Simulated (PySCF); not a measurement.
# CaCl (calcium monochloride) at UB2PLYP/STO-3G

Aim: the vertical doublet–quartet gap of CaCl (calcium monochloride) at UB2PLYP/STO-3G, from 2 runs. Input form: a Python script.

Program for the calculation: PySCF 2.14.0.

15 further runs of the same task are left out: 15 set aside as unsound or not needed.

### 1 The molecule

CaCl: 2 atoms, total charge 0, spin state doublet. As SMILES, `[Cl][Ca]`. The shape is that of a PBE0-D4/def2-TZVP optimisation.

Bond lengths: Cl1–Ca2 2.430 Å.

### 2 The energy at UB2PLYP/STO-3G

calc.py reads:

```python
from pyscf import gto, dft, mp

mol = gto.Mole()
mol.atom = '''
Cl   0.000000   0.000000  -0.032760
Ca   0.000000   0.000000   2.397140
'''
mol.basis = 'sto-3g'
mol.verbose = 3
mol.spin = 1
mol.max_memory = 1860
mol.build()

myscf = dft.UKS(mol, xc='0.53*HF + 0.47*B88, 0.73*LYP')
myscf.conv_tol = 1e-10
myscf.grids.level = 5
myscf.kernel()
if not myscf.converged:
    myscf = myscf.newton().run(myscf.mo_coeff, myscf.mo_occ)

pt = mp.MP2(myscf, frozen=10).run()
e_final = myscf.e_tot + 0.27 * pt.e_corr
print('PT2 part  %.8f' % (0.27 * pt.e_corr))
print('E = %.10f Eh' % e_final)
```

Started as:

```
$ OMP_NUM_THREADS=1 python calc.py
```

The program printed:

```text
WARN: HOMO -0.13593371263583 >= LUMO -0.135933712635831

converged SCF energy = -1125.59608276666  <S^2> = 0.75170747  2S+1 = 2.0017067
E(UMP2) = -1125.61493253623  E_corr = -0.0188497695675614
E(SCS-UMP2) = -1125.6147413519  E_corr = -0.0186585852382727
PT2 part  -0.00508944
E = -1125.6011722044 Eh
```

Wall time 3.3 s (1 thread of Arm Neoverse V1, shared host); peak memory 0.19 GiB.

### 3 The quartet

start.xyz reads:

```xyz
2
CaCl
Cl     0.000000     0.000000    -0.032760
Ca     0.000000     0.000000     2.397140
```

job.py reads:

```python
from pyscf import gto, dft, mp

mol = gto.Mole()
mol.atom = 'start.xyz'
mol.verbose = 4
mol.basis = 'sto-3g'
mol.charge = 0
mol.spin = 3
mol.max_memory = 1860
mol.build()

mf = dft.UKS(mol, xc='0.53*HF + 0.47*B88, 0.73*LYP')
mf.grids.level = 5
mf.conv_tol = 1e-10
mf.kernel()
if not mf.converged:
    mf = mf.newton().run(mf.mo_coeff, mf.mo_occ)

pt = mp.MP2(mf, frozen=10).run()
e_final = mf.e_tot + 0.27 * pt.e_corr
print('PT2 part  %.8f' % (0.27 * pt.e_corr))
print('E = %.10f Eh' % e_final)
```

Started as:

```
$ OMP_NUM_THREADS=1 python job.py
```

The program printed:

```text
PySCF version 2.14.0

[INPUT] num. atoms = 2
[INPUT] num. electrons = 37
[INPUT] charge = 0
[INPUT] spin (= nelec alpha-beta = 2S) = 3
[INPUT] symmetry False subgroup None
[INPUT] Mole.unit = angstrom
[INPUT] Symbol           X                Y                Z      unit          X                Y                Z       unit  Magmom
[INPUT]  1 Cl     0.000000000000   0.000000000000  -0.032760000000 AA    0.000000000000   0.000000000000  -0.061907427841 Bohr   0.0
[INPUT]  2 Ca     0.000000000000   0.000000000000   2.397140000000 AA    0.000000000000   0.000000000000   4.529938082240 Bohr   0.0

nuclear repulsion = 74.0443029395449
number of shells = 12
number of NR pGTOs = 66
number of NR cGTOs = 22
basis = sto-3g
ecp = {}

******** <class 'pyscf.dft.uks.UKS'> ********
method = UKS
initial guess = minao
damping factor = 0
level_shift factor = 0
DIIS = <class 'pyscf.scf.diis.CDIIS'>
diis_start_cycle = 1
diis_space = 8
diis_damp = 0
SCF conv_tol = 1e-10
SCF conv_tol_grad = None
SCF max_cycles = 50
direct_scf = True
direct_scf_tol = 1e-13
number electrons alpha = 20  beta = 17
XC library pyscf.dft.libxc version 7.0.0
    S. Lehtola, C. Steigemann, M. J.T. Oliveira, and M. A.L. Marques.,  SoftwareX 7, 1–5 (2018)
XC functionals = 0.53*HF + 0.47*B88, 0.73*LYP
    A. D. Becke.,  Phys. Rev. A 38, 3098 (1988)
    C. Lee, W. Yang, and R. G. Parr.,  Phys. Rev. B 37, 785 (1988)
    B. Miehlich, A. Savin, H. Stoll, and H. Preuss.,  Chem. Phys. Lett. 157, 200 (1989)
radial grids:
    Treutler-Ahlrichs [JCP 102, 346 (1995); DOI:10.1063/1.469408] (M4) radial grids

becke partition: Becke, JCP 88, 2547 (1988); DOI:10.1063/1.454033
pruning grids: <function nwchem_prune>
grids dens level: 5
symmetrized grids: False
atomic radii adjust function: <function treutler_atomic_radii_adjust>
small_rho_cutoff = 0
Set gradient conv threshold to 1e-05
tot grids = 87784
init E= -1124.83902547437

[... the frontier-level lines of each cycle are left out ...]



cycle= 1 E= -1125.35515527386  delta_E= -0.516  |g|= 0.0513  |ddm|= 2.25


cycle= 2 E= -1125.35880380353  delta_E= -0.00365  |g|= 0.00721  |ddm|= 0.142


cycle= 3 E= -1125.35894419992  delta_E= -0.00014  |g|= 0.00226  |ddm|= 0.0365


cycle= 4 E= -1125.35899412531  delta_E= -4.99e-05  |g|= 0.00185  |ddm|= 0.0268


cycle= 5 E= -1125.35905049351  delta_E= -5.64e-05  |g|= 0.00175  |ddm|= 0.033


cycle= 6 E= -1125.35943418147  delta_E= -0.000384  |g|= 0.000734  |ddm|= 0.324


cycle= 7 E= -1125.35949389596  delta_E= -5.97e-05  |g|= 0.000224  |ddm|= 0.171


cycle= 8 E= -1125.35949406644  delta_E= -1.7e-07  |g|= 0.000121  |ddm|= 0.0037


cycle= 9 E= -1125.35949420039  delta_E= -1.34e-07  |g|= 1.15e-05  |ddm|= 0.0087


cycle= 10 E= -1125.35949420085  delta_E= -4.57e-10  |g|= 2.64e-07  |ddm|= 0.000423


cycle= 11 E= -1125.35949420085  delta_E=    0  |g|= 4.33e-08  |ddm|= 1.81e-05


Extra cycle  E= -1125.35949420085  delta_E= -1.36e-12  |g|= 1.25e-08  |ddm|= 1.71e-07
converged SCF energy = -1125.35949420085  <S^2> = 3.7502365  2S+1 = 4.0001183

******** <class 'pyscf.mp.ump2.UMP2'> ********
nocc = (np.int64(10), np.int64(7)), nmo = (12, 12)
frozen orbitals 10
E(UMP2) = -1125.36479210908  E_corr = -0.00529790822619238
E(SCS-UMP2) = -1125.36480677081  E_corr = -0.00531256996186914
E_corr(same-spin) = -0.00120567681872506
E_corr(oppo-spin) = -0.00409223140746732
PT2 part  -0.00143044
E = -1125.3609246361 Eh
```

It took 3.6 s on 1 thread of Arm Neoverse V1, shared host; peak memory 0.19 GiB.

### 4 What came out

Level: UB2PLYP/STO-3G, 10 core orbitals frozen.

| quantity | value |
| --- | --- |
| doublet: total energy | -1125.60117 Eh |
| doublet: dipole moment (SCF part) | 4.59 D |
| doublet: HOMO energy (SCF part's orbitals) (highest over α and β) | -3.91 eV |
| doublet: LUMO energy (SCF part's orbitals) (lowest over α and β) | 0.38 eV |
| doublet: ⟨S²⟩ | 0.752 |
| quartet: total energy | -1125.36092 Eh |
| quartet: dipole moment (SCF part) | 2.56 D |
| quartet: HOMO energy (SCF part's orbitals) (highest over α and β) | 0.05 eV |
| quartet: ⟨S²⟩ | 3.750 |
| vertical energy of the quartet above the doublet | 6.537 eV |

In words: At this shape the quartet lies 6.54 eV (151 kcal/mol) above the doublet. In a minimal basis such a difference can be off by several eV, whatever the method.
